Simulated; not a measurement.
# WS2: interstitial H, part 2 of 4

Aim: put interstitial H into a supercell of WS2, relax it, and see where its spin, its levels and any extra charge sit.

DFT PBE, scalar-relativistic, plane waves, PAW.

## Step 3: Relaxing the defect cell

The COD entry's cell or inner coordinates are ideal or old and differ from later refinements, so a difference from it is no clean test against experiment.


input.yaml, as its differences from that of step 2:

```diff
@@ -9,3 +9,3 @@
     - { symbol: W, position: [0.111111, 0.888889, 0.25] }
-    - { symbol: W, position: [0.444444, 0.222222, 0.25] }
+    - { symbol: W, position: [0.4422785855, 0.2243889952, 0.2541571441] }
     - { symbol: W, position: [0.444444, 0.555556, 0.25] }
@@ -33,7 +33,7 @@
     - { symbol: S, position: [0.777778, 0.888889, 0.625] }
-    - { symbol: S, position: [0.222222, 0.111111, 0.125] }
+    - { symbol: S, position: [0.2270264457, 0.118067426, 0.1264301569] }
     - { symbol: S, position: [0.222222, 0.444444, 0.125] }
     - { symbol: S, position: [0.222222, 0.777778, 0.125] }
-    - { symbol: S, position: [0.555556, 0.111111, 0.125] }
-    - { symbol: S, position: [0.555556, 0.444444, 0.125] }
+    - { symbol: S, position: [0.5554959715, 0.1111660254, 0.1269795944], spin: 0.5 }
+    - { symbol: S, position: [0.5505896163, 0.4462680053, 0.1227167013], spin: 0.5 }
     - { symbol: S, position: [0.555556, 0.777778, 0.125] }
@@ -45,7 +45,7 @@
     - { symbol: S, position: [0.111111, 0.888889, 0.875] }
-    - { symbol: S, position: [0.444444, 0.222222, 0.875] }
+    - { symbol: S, position: [0.446737806, 0.2272887682, 0.8773051564], spin: 0.5 }
     - { symbol: S, position: [0.444444, 0.555556, 0.875] }
     - { symbol: S, position: [0.444444, 0.888889, 0.875] }
-    - { symbol: S, position: [0.777778, 0.222222, 0.875] }
-    - { symbol: S, position: [0.777778, 0.555556, 0.875] }
+    - { symbol: S, position: [0.7818267186, 0.2152628492, 0.8717513924] }
+    - { symbol: S, position: [0.7816864443, 0.5596180195, 0.876360701] }
     - { symbol: S, position: [0.777778, 0.888889, 0.875] }
@@ -60,2 +60,5 @@
     - { symbol: S, position: [0.888889, 0.777778, 0.375] }
+    - { symbol: H, position: [0.5039659282, 0.2479428577, 0.000269043], spin: 0.5 }
+magnetization:
+  spin_polarized: true
 basis:
@@ -73,5 +76,10 @@
   stress: false
-  eigenvalues: true
+  eigenvalues: false
   bader: false
-  write_density: true
+  write_density: false
   volumetric_format: npy
+  populations: true
+relax:
+  adjacent_minimum: "off"
+  max_steps: 30
+  f_tol: 0.05
```

On the command line:

```console
> dft run input.yaml --threads 8 --pin off --max-ram 16384MiB --backend cpu --events-out ev --progress --plain --runs-dir out
```

Output:

```text
settings of this run that can trade accuracy for cost: output.eigenvalues: false. Do not mix this run's numbers with those of runs without the same settings; the input reference describes each key
Warning: RAYON_NUM_THREADS=8 ignored (pool sized by the plan → 8); use --threads N
Engine: dft, aarch64-unknown-linux-gnu
[... 3 set-up lines as earlier in the session ...]
Pseudopotential: H, paw, valence charge 1, recommended cutoff 420 eV (normal), H.paw
[... 1 set-up line as earlier in the session ...]
  parameter kappa = 0.804
  parameter beta = 0.06672455060314922
  exchange = pbe_x(kappa = kappa, mu = beta*pi^2/3)
  correlation = pbe_c(beta = beta)
Crystal: 55 atoms, lattice volume = 985.229 Å³
Basis set: ecut = 420 eV, 19181 PW (Γ), exchange–correlation on 128×128×180 points (8 copies of the dense FFT grid, shifted against one another)
Bands: 291, of which v1, the nominal top of the filled ones, is band 235 counted from 1 (234 counted from 0)
Symmetry: 1 space group operations
Space group: P1 (ITA 1), of the structure as read, at distance tolerance 1.0e-4 Å
Magnetic group: BNS 1.1 (UNI 1), of the structure as read, at distance tolerance 1.0e-4 Å
k-points: 5 of 9 (time reversal used)
Non-local potential: W, projectors of the file, l = 0: 3, l = 1: 2, l = 2: 2, l = 3: 1
Non-local potential: S, projectors of the file, l = 0: 2, l = 1: 2, l = 2: 2
Non-local potential: H, projectors of the file, l = 0: 2, l = 1: 1
PAW form: soft (Blöchl's): semilocal exchange-correlation on the pseudo side does not see the compensation charge
PAW one-centre angular grid: W, 590 points (default); XC on 64 Gauss nodes
PAW one-centre angular grid: S, 110 points (default); XC on 64 Gauss nodes
PAW one-centre angular grid: H, 110 points (default); XC on 64 Gauss nodes
Starting moments: Σ|m| = 2 μB on 4 of 55 sites
Initial wavefunctions: pseudopotential atomic-orbital guess
Functional: x = pbe(κ = 0.804, μ = 0.2195149727645171), c = pbe(β = 0.06672455060314922)
SCF iter   1: F=—  HF=-219463.533960 eV  |F-HF|=—  |Δ(HF+E_count)|=         —  Δρ=2.37e-2 (↑2.33e-2 ↓2.37e-2)  dr2=2.37e1  dr2_m=1.06e-1  M=0.994 μB ∫|m|=1.135 μB  β_m=0.30  ethr=3.10e-3  ⟨swp⟩=6.0  Hψ=12227  notcnv=0
Mixer restart at iter 1: flushing history
preconditioner: auto → Resta (q_TF=auto, 2.411 Å⁻¹)  ε∞=7.0  [insulator: Δε(μ)=0.151 eV  Ē_g=8.719 eV  σ=0.050 eV  W_gap=0.96  n_scr=236 (ndim 8)  ℏωp=21.3 eV  f_vac=0.004  D(μ)=0.41/eV (n_scr^D=0)  ε∞_Penn≈7.0]
spin=Collinear: Resta preconditioning applied to the charge; magnetization (m = ρ↑ − ρ↓) channel mixes plain (no charge-response kernel on spin).
SCF iter   2: F=—  HF=-219460.219103 eV  |F-HF|=—  |Δ(HF+E_count)|=    3.31e0  Δρ=1.59e-2 (↑1.55e-2 ↓1.59e-2)  dr2=1.05e1  dr2_m=6.02e-2  M=0.996 μB ∫|m|=1.112 μB  β_m=0.54  ethr=3.10e-3  ⟨swp⟩=2.0  Hψ=3411  notcnv=0  defer=500
SCF iter   3: F=—  HF=-219458.534580 eV  |F-HF|=—  |Δ(HF+E_count)|=    1.68e0  Δρ=5.04e-3 (↑4.72e-3 ↓5.04e-3)  dr2=1.00e0  dr2_m=7.36e-3  M=0.993 μB ∫|m|=1.078 μB  β_m=0.65  ethr=2.25e-3  ⟨swp⟩=2.0  Hψ=4256  notcnv=0  defer=500
SCF iter   4: F=—  HF=-219458.549718 eV  |F-HF|=—  |Δ(HF+E_count)|=   1.51e-2  Δρ=1.36e-3 (↑1.27e-3 ↓1.36e-3)  dr2=1.06e-1  dr2_m=5.46e-4  M=0.985 μB ∫|m|=1.078 μB  β_m=0.82  ethr=2.13e-4  ⟨swp⟩=2.0  Hψ=4543  notcnv=0  defer=506
SCF iter   5: F=—  HF=-219458.574737 eV  |F-HF|=—  |Δ(HF+E_count)|=         —  Δρ=9.21e-4 (↑9.21e-4 ↓8.57e-4)  dr2=9.48e-2  dr2_m=8.90e-5  M=0.976 μB ∫|m|=1.078 μB  β_m=0.82  ethr=2.27e-5  ⟨swp⟩=2.0  Hψ=5099  notcnv=0  defer=506
SCF iter   6: F=—  HF=-219458.583509 eV  |F-HF|=—  |Δ(HF+E_count)|=   8.77e-3  Δρ=7.37e-4 (↑7.37e-4 ↓7.21e-4)  dr2=6.62e-2  dr2_m=1.45e-5  M=0.972 μB ∫|m|=1.076 μB  β_m=0.65  ethr=2.02e-5  ⟨swp⟩=2.0  Hψ=5144  notcnv=0  defer=506
SCF iter   7: F=—  HF=-219458.577359 eV  |F-HF|=—  |Δ(HF+E_count)|=   6.15e-3  Δρ=2.79e-4 (↑2.79e-4 ↓2.75e-4)  dr2=9.09e-3  dr2_m=2.91e-6  M=0.972 μB ∫|m|=1.076 μB  β_m=0.83  ethr=1.41e-5  ⟨swp⟩=1.0  Hψ=2910  notcnv=0  defer=506
SCF iter   8: F=—  HF=-219458.577679 eV  |F-HF|=—  |Δ(HF+E_count)|=   3.20e-4  Δρ=1.25e-4 (↑1.25e-4 ↓1.20e-4)  dr2=1.76e-3  dr2_m=5.38e-7  M=0.973 μB ∫|m|=1.076 μB  β_m=0.66  ethr=1.94e-6  ⟨swp⟩=2.0  Hψ=3530  notcnv=0  defer=506
SCF iter   9: F=—  HF=-219458.577670 eV  |F-HF|=—  |Δ(HF+E_count)|=   9.63e-6  Δρ=2.54e-5 (↑2.54e-5 ↓2.30e-5)  dr2=3.20e-5  dr2_m=2.25e-7  M=0.972 μB ∫|m|=1.075 μB  β_m=0.73  ethr=3.76e-7  ⟨swp⟩=2.0  Hψ=3646  notcnv=0  defer=506
SCF iter  10: F=-219458.577713 eV  HF=-219458.577719 eV  |F-HF|=6.62e-6  |Δ(HF+E_count)|=   4.98e-5  Δρ=1.46e-5 (↑1.46e-5 ↓1.28e-5)  dr2=1.89e-5  dr2_m=7.98e-8  M=0.973 μB ∫|m|=1.075 μB  ethr=6.81e-9  ⟨swp⟩=2.0  Hψ=8077  notcnv=0
SCF 1 converged in 10 iterations: F = -219458.577713 eV  dr2 = 1.89e-5
relax step   1: F+E_penalty+E_count = -219458.57771270 eV  Δ(F+E_penalty+E_count) = +0.000e0 eV  max|allowed force component| = 1.128e0 eV/Å  Δτ_max = 0.0000 Å  (10 SCF iters, dr2 threshold 6.25e-5 eV, accepted)
[... 17 lines left out ...]
relax step   2: F+E_penalty+E_count = -219458.83628199 eV  Δ(F+E_penalty+E_count) = -2.586e-1 eV  max|allowed force component| = 7.002e-1 eV/Å  Δτ_max = 0.1937 Å  (8 SCF iters, dr2 threshold 7.95e-5 eV, accepted)
[... 32 lines left out ...]
relax step   5: F+E_penalty+E_count = -219458.98317335 eV  Δ(F+E_penalty+E_count) = -2.743e-2 eV  max|allowed force component| = 2.096e-1 eV/Å  Δτ_max = 0.1943 Å  (6 SCF iters, dr2 threshold 1.00e-4 eV, accepted)
[... 23 lines left out ...]
relax step   7: F+E_penalty+E_count = -219458.99475845 eV  Δ(F+E_penalty+E_count) = -5.373e-3 eV  max|allowed force component| = 2.745e-2 eV/Å  Δτ_max = 0.0259 Å  (9 SCF iters, accepted)
SCF converged after 9 iterations
Magnetization: 0.9984 μB (234.9992 up, 234.0008 down)
Absolute magnetization: 1.1354 μB (∫|ρ↑−ρ↓|, with the PAW one-centre terms)
Spin contamination: 0.0044 ħ² per cell (⟨S²⟩ above its minimum at these occupations)
Per-site moments (μB) at R_I (Å): [(0.0018108142259215573, 0.9959336139907473), (0.006927240145573549, 0.9959272949960803), (0.00182067378288147, 0.9959188684901412), (0.003098301937448201, 0.9957679032865441), (0.0104376415850108, 0.9952229481282137), (0.010363394038324626, 0.9952411671228966), (0.0015446771935418058, 0.9945808643445142), (0.0015530290779091666, 0.9945626764875937), (0.0023682969252769906, 0.9959117928111255), (0.24636263748653187, 0.988849650235474), (0.0015813206202188598, 0.9937184820011254), (0.0015656782690848714, 0.9937385262971293), (0.008516802064588035, 0.9941896096215987), (0.00849729638218613, 0.9941815436526173), (0.0038320290275228237, 0.9954728901078951), (0.02378849532224954, 0.9953879381168462), (0.004264512559260814, 0.9957977841460205), (0.023830121110817434, 0.9953923406308124), (0.004692715448316802, 0.988849650235474), (0.0004382179061788338, 0.9959623396663535), (0.004695827893309912, 0.9888524230062555), (0.0034309965443349096, 0.9899570672024942), (0.006735575566141169, 0.9948369853203602), (0.006728790939763611, 0.9948295319185052), (0.0005078789355976658, 0.9955713336322252), (0.0005069003435878366, 0.9956277652533156), (0.0008767361667198706, 0.9959290971838779), (0.002567289016306354, 0.9959188684901412), (0.0006944601958271337, 0.9959811466013051), (0.0006868256884533619, 0.9959809797443513), (0.003254307897674753, 0.9945808643445142), (0.0032886866251455793, 0.9945626764875937), (0.0010240961167620223, 0.9959117928111255), (0.001000600456761286, 0.9960243379454466), (0.0009925794690210878, 0.9960093002019293), (0.0010050061987625552, 0.9960115029369778), (0.007920795506899348, 0.9937184820011254), (0.0005102167954919996, 0.9957977841460205), (0.007925983310559936, 0.9937385262971293), (0.022406510073581676, 0.598677266580905), (0.010225609042458195, 0.9955378730199093), (0.010208227195167154, 0.9955326310389162), (0.0034216986723042435, 0.9941896096215987), (0.0034183023006094876, 0.9941815436526173), (0.0002511904674516134, 0.9954728901078951), (0.00089883656368482, 0.9960210603530117), (0.00013534437811986598, 0.9952229481282137), (0.0001340886917039605, 0.9952411671228966), (0.0004378676459902505, 0.9957679032865441), (0.00044104415999505846, 0.9957776227066025), (0.0002070935083572087, 0.9954982191353567), (0.000716005867058593, 0.9959061586513268), (0.0003824433566778386, 0.9956713473369398), (0.0007211118068204221, 0.995921738158538), (0.09432366459150135, 0.598677266580905)]
Free energy (F): -219458.994758 eV
Harris-Foulkes:  -219458.994758 eV  (|F-HF|=4.49e-8)
Internal energy: -219458.994587 eV  (E = F + TS)
E sigma→0 (E₀):  -219458.994673 eV
Entropy (-TS):   -0.000172 eV (-0.003 meV/atom)
Fermi energy:    11.838921 eV
--- Per-component energies (eV) ---
  E_band       = -3539.643282
  E_kinetic    = 12004.617500
  E_local      = -32442.785791  (includes V_loc(G=0)·N_el)
  E_nonlocal   = 1033.801257
  E_hartree    = 12889.171719
  E_xc         = -8326.953179
  E_vxc        = -7481.352204  (∫ρ·V_xc dr)
  E_paw        = -175736.710308  (= ΣΔE_a)
  E_vpaw       = -2432.275873  (= ΣTr[D̂ρ^β])
  E_aug_tail   = -0.002194  (compensation charges beyond the density's cutoff)
  E_ewald      = -28880.133590
  E_smearing   = -0.000172  (= −TS)
  E_closure    = -0.000000  (closes the sum)
  Σ components = -219458.994758   (vs F -219458.994758, Δ=0.00e0)
--- Forces (eV/Å), atoms counted from 1 ---
  atom   1  W      0.00082427     0.00034245    -0.00111303
  atom   2  W     -0.00034260     0.00008743    -0.00277670
  atom   3  W      0.00141130     0.00114817    -0.00096750
  atom   4  W      0.00145598    -0.00001946    -0.00003690
  atom   5  W      0.00154737     0.00169106     0.00137023
  atom   6  W      0.00063554     0.00191386     0.00101943
  atom   7  W      0.00006801    -0.00045768    -0.00248873
  atom   8  W     -0.00061379     0.00189959    -0.00201697
  atom   9  W      0.00102665     0.00036135    -0.00128197
  atom  10  W     -0.00925750    -0.00602300    -0.01825265
  atom  11  W     -0.00108283    -0.00157250    -0.00488300
  atom  12  W     -0.00211716    -0.00064601    -0.00334630
  atom  13  W     -0.01185667     0.01008074     0.02745292
  atom  14  W      0.00214702    -0.01007884     0.01908057
  atom  15  W      0.00017639    -0.00074495     0.00208700
  atom  16  W     -0.00123804     0.00010227    -0.00293308
  atom  17  W     -0.00028312    -0.00100437    -0.00480141
  atom  18  W     -0.00045551    -0.00089780    -0.00334465
  atom  19  S     -0.00233250    -0.00062251     0.00073167
  atom  20  S     -0.00096699    -0.00141721     0.00135920
  atom  21  S     -0.00158963    -0.00279861     0.00061923
  atom  22  S     -0.00431349    -0.00177562     0.00017631
  atom  23  S     -0.00312094    -0.00232166     0.00026113
  atom  24  S     -0.00286788    -0.00162833     0.00026863
  atom  25  S     -0.00138161    -0.00157246    -0.00015929
  atom  26  S     -0.00210616    -0.00142543     0.00017260
  atom  27  S     -0.00184402    -0.00177075     0.00072070
  atom  28  S      0.00207448     0.00207272     0.00026764
  atom  29  S      0.00285965     0.00170414     0.00215155
  atom  30  S      0.00296931     0.00188587     0.00201171
  atom  31  S      0.00171229    -0.00207727     0.00223022
  atom  32  S     -0.00018459     0.00273440     0.00168021
  atom  33  S      0.00159344     0.00159824     0.00016645
  atom  34  S      0.00172082     0.00196676     0.00107544
  atom  35  S      0.00272099     0.00136868     0.00079793
  atom  36  S      0.00206611     0.00140559     0.00069777
  atom  37  S     -0.00149842    -0.00200795     0.00188500
  atom  38  S     -0.00197464    -0.00098054    -0.00018994
  atom  39  S     -0.00240725    -0.00089750     0.00163353
  atom  40  S      0.01369088     0.00215376    -0.01240777
  atom  41  S     -0.00124141    -0.00098964    -0.00124527
  atom  42  S     -0.00090073    -0.00134356    -0.00145712
  atom  43  S     -0.00005768    -0.00304683    -0.00087683
  atom  44  S     -0.00267387     0.00031383    -0.00116706
  atom  45  S     -0.00151180    -0.00115346    -0.00014527
  atom  46  S      0.00277910     0.00211726    -0.00006409
  atom  47  S      0.00259476     0.00189979     0.00013752
  atom  48  S      0.00269237     0.00208862     0.00034401
  atom  49  S      0.00333411     0.00152902     0.00094198
  atom  50  S      0.00220101     0.00245540     0.00034199
  atom  51  S      0.00229515     0.00171957    -0.00044936
  atom  52  S      0.00264835     0.00171054     0.00073369
  atom  53  S      0.00288805     0.00222781     0.00057229
  atom  54  S      0.00252501     0.00159300     0.00072869
  atom  55  H     -0.00444952    -0.00290460    -0.00734849
  max |Σ_I F_I| component: 3.61e-5 eV/Å
--- Relaxed structure (7 steps of the walk, 7 accepted, 0 SCFs on fresh bases) ---
  F+E_penalty+E_count = -219458.99475845 eV   max|allowed force component| = 2.745e-2 eV/Å
  atoms:
    - { symbol: W, position: [0.10810050354758335, 0.22070540264687158, 0.25126975282707936] }
    - { symbol: W, position: [0.10787750596280202, 0.5538392394238013, 0.2512179396597405] }
    - { symbol: W, position: [0.10809438738164229, 0.8871931553422303, 0.2512713553895301] }
    - { symbol: W, position: [0.44142908816928417, 0.22062082855467063, 0.2514852382017411] }
    - { symbol: W, position: [0.4411514614831554, 0.5539317629522544, 0.25150355824864856] }
    - { symbol: W, position: [0.44115769430094753, 0.8870199108771679, 0.2514945728632544] }
    - { symbol: W, position: [0.7748172201708723, 0.22067798292773655, 0.25139941304085117] }
    - { symbol: W, position: [0.7748103100375878, 0.5539314402504935, 0.2514053504566234] }
    - { symbol: W, position: [0.7744686732543649, 0.8871365783351308, 0.25129582562424213] }
    - { symbol: W, position: [0.21942039212459918, 0.10999937778903608, 0.7463191802073291] }
    - { symbol: W, position: [0.22236338369589312, 0.443768055032857, 0.7499104551192648] }
    - { symbol: W, position: [0.22236935090635754, 0.7791611799920315, 0.7499017070312748] }
    - { symbol: W, position: [0.5569584340584923, 0.11215315128287787, 0.7513915742084609] }
    - { symbol: W, position: [0.5569597407879461, 0.44534800698701194, 0.7514291952467475] }
    - { symbol: W, position: [0.5557097887636874, 0.7781383470196501, 0.7503211104669605] }
    - { symbol: W, position: [0.8889620948841592, 0.11147111849368348, 0.7493699661744941] }
    - { symbol: W, position: [0.8893873887844839, 0.4449769221447456, 0.7498747747608393] }
    - { symbol: W, position: [0.888963395482929, 0.7780526366572827, 0.7493754124813035] }
    - { symbol: S, position: [0.10992409963359982, 0.22252703085990527, 0.6228590559123063] }
    - { symbol: S, position: [0.11192222991420214, 0.5562445104898757, 0.624672901448998] }
    - { symbol: S, position: [0.1099267945850666, 0.8879727496847639, 0.6228603514454973] }
    - { symbol: S, position: [0.4457067624176116, 0.2231337263975162, 0.6259390310317405] }
    - { symbol: S, position: [0.44492094640798385, 0.555767213204568, 0.6250644560194974] }
    - { symbol: S, position: [0.4449093571205572, 0.8896883477975451, 0.6250443472237499] }
    - { symbol: S, position: [0.7770848488620665, 0.22250896066464326, 0.6244588771881522] }
    - { symbol: S, position: [0.7770748485139571, 0.5551366180038276, 0.6244712561730933] }
    - { symbol: S, position: [0.7771526529489511, 0.8888564805803663, 0.6242406118518781] }
    - { symbol: S, position: [0.2191594611034119, 0.10947488506310411, 0.12588620857171376] }
    - { symbol: S, position: [0.2191173738656102, 0.44282906911598946, 0.12574370108797156] }
    - { symbol: S, position: [0.21911463277120155, 0.7760915368452088, 0.12574396463769502] }
    - { symbol: S, position: [0.552801100358198, 0.10960162244735765, 0.12620830166750766] }
    - { symbol: S, position: [0.5527942662865466, 0.44301143366840956, 0.12621962215447538] }
    - { symbol: S, position: [0.5522301127299192, 0.7760086680774564, 0.12587935959964924] }
    - { symbol: S, position: [0.8858182226172862, 0.10943187431916084, 0.12585355879026153] }
    - { symbol: S, position: [0.8854733595246885, 0.4426418126666796, 0.12573907357089753] }
    - { symbol: S, position: [0.8858113337976856, 0.7761761007441635, 0.12585958886568044] }
    - { symbol: S, position: [0.11173995624572093, 0.2213701325712101, 0.8745459531293112] }
    - { symbol: S, position: [0.11185623019218413, 0.5562100593550315, 0.8750786560792758] }
    - { symbol: S, position: [0.11175407473069893, 0.8909448666051163, 0.8745423759854041] }
    - { symbol: S, position: [0.4568683251662109, 0.22873633048090083, 0.882316422901645] }
    - { symbol: S, position: [0.443996462221965, 0.5562574969232817, 0.8759011133833257] }
    - { symbol: S, position: [0.4439983634651604, 0.8883188207258488, 0.8758910425575159] }
    - { symbol: S, position: [0.779942156363344, 0.2232783430337083, 0.8757111997293308] }
    - { symbol: S, position: [0.7799665512683029, 0.5572391122153134, 0.875728263911046] }
    - { symbol: S, position: [0.778464584759978, 0.8895152256698998, 0.8752052995954205] }
    - { symbol: S, position: [0.21906405998921352, 0.10943142060044822, 0.3768363967542731] }
    - { symbol: S, position: [0.2189857987727042, 0.4428737377404806, 0.3767706864953803] }
    - { symbol: S, position: [0.2189904778287554, 0.7759137025523919, 0.37676594177773515] }
    - { symbol: S, position: [0.5524669965080794, 0.10945559280161925, 0.376886135011946] }
    - { symbol: S, position: [0.5524695051778562, 0.4428113927448111, 0.37689878280342803] }
    - { symbol: S, position: [0.5522571206485942, 0.7760303515466215, 0.3769048428984603] }
    - { symbol: S, position: [0.8858583161727036, 0.10938531383957588, 0.3767404224066116] }
    - { symbol: S, position: [0.8857940166719895, 0.4427920574585821, 0.37684039997795077] }
    - { symbol: S, position: [0.8858553216667551, 0.7762757142337701, 0.37674287688674335] }
    - { symbol: H, position: [0.5775579809944517, 0.289047538061312, -0.0333175720339534] }
--- Löwdin populations: 55 sites ---
  site symbol       q [e]    m [muB]
     0      W     13.5302     0.0025
     1      W     13.5309     0.0109
     2      W     13.5302     0.0026
     3      W     13.5337     0.0050
     4      W     13.5320     0.0155
     5      W     13.5319     0.0154
     6      W     13.5318     0.0024
     7      W     13.5318     0.0024
     8      W     13.5306     0.0036
     9      W     13.5523     0.3722
    10      W     13.5308     0.0006
    11      W     13.5308     0.0006
    12      W     13.5502     0.0155
    13      W     13.5503     0.0154
    14      W     13.5282     0.0051
    15      W     13.5318     0.0362
    16      W     13.5336     0.0058
    17      W     13.5318     0.0363
    18      S      6.1097     0.0086
    19      S      6.1208     0.0003
    20      S      6.1098     0.0086
    21      S      6.1155     0.0034
    22      S      6.1205     0.0130
    23      S      6.1204     0.0130
    24      S      6.1162     0.0015
    25      S      6.1162     0.0015
    26      S      6.1175     0.0005
    27      S      6.1242     0.0019
    28      S      6.1186     0.0011
    29      S      6.1186     0.0011
    30      S      6.1263     0.0033
    31      S      6.1261     0.0033
    32      S      6.1185     0.0019
    33      S      6.1181     0.0013
    34      S      6.1205     0.0015
    35      S      6.1181     0.0013
    36      S      6.1249     0.0152
    37      S      6.1190     0.0001
    38      S      6.1249     0.0152
    39      S      5.9854     0.0785
    40      S      6.1232     0.0137
    41      S      6.1232     0.0137
    42      S      6.1195     0.0044
    43      S      6.1195     0.0044
    44      S      6.1195    -0.0001
    45      S      6.1182     0.0023
    46      S      6.1152     0.0003
    47      S      6.1152     0.0003
    48      S      6.1167     0.0008
    49      S      6.1167     0.0008
    50      S      6.1156     0.0004
    51      S      6.1171     0.0016
    52      S      6.1160     0.0007
    53      S      6.1171     0.0016
    54      H      0.9589     0.1782
  spilling = 0.009116 (of n_electrons = 469.000000)
settings of this run that can trade accuracy for cost: output.eigenvalues: false. Do not mix this run's numbers with those of runs without the same settings; the input reference describes each key
```

Wall time 14 min (8 threads of Arm Neoverse N1, shared host); peak memory 9.4 GiB.

```
step  energy from step 1 (eV)  largest force component (eV/Å)
   1                    0.000                           1.128
   2                   -0.259                           0.700
   3                   -0.338                           0.697
   4                   -0.378                           0.479
   5                   -0.405                           0.210
   6                   -0.412                           0.059
   7                   -0.417                           0.027
```

(Continued in part 3 of 4.)
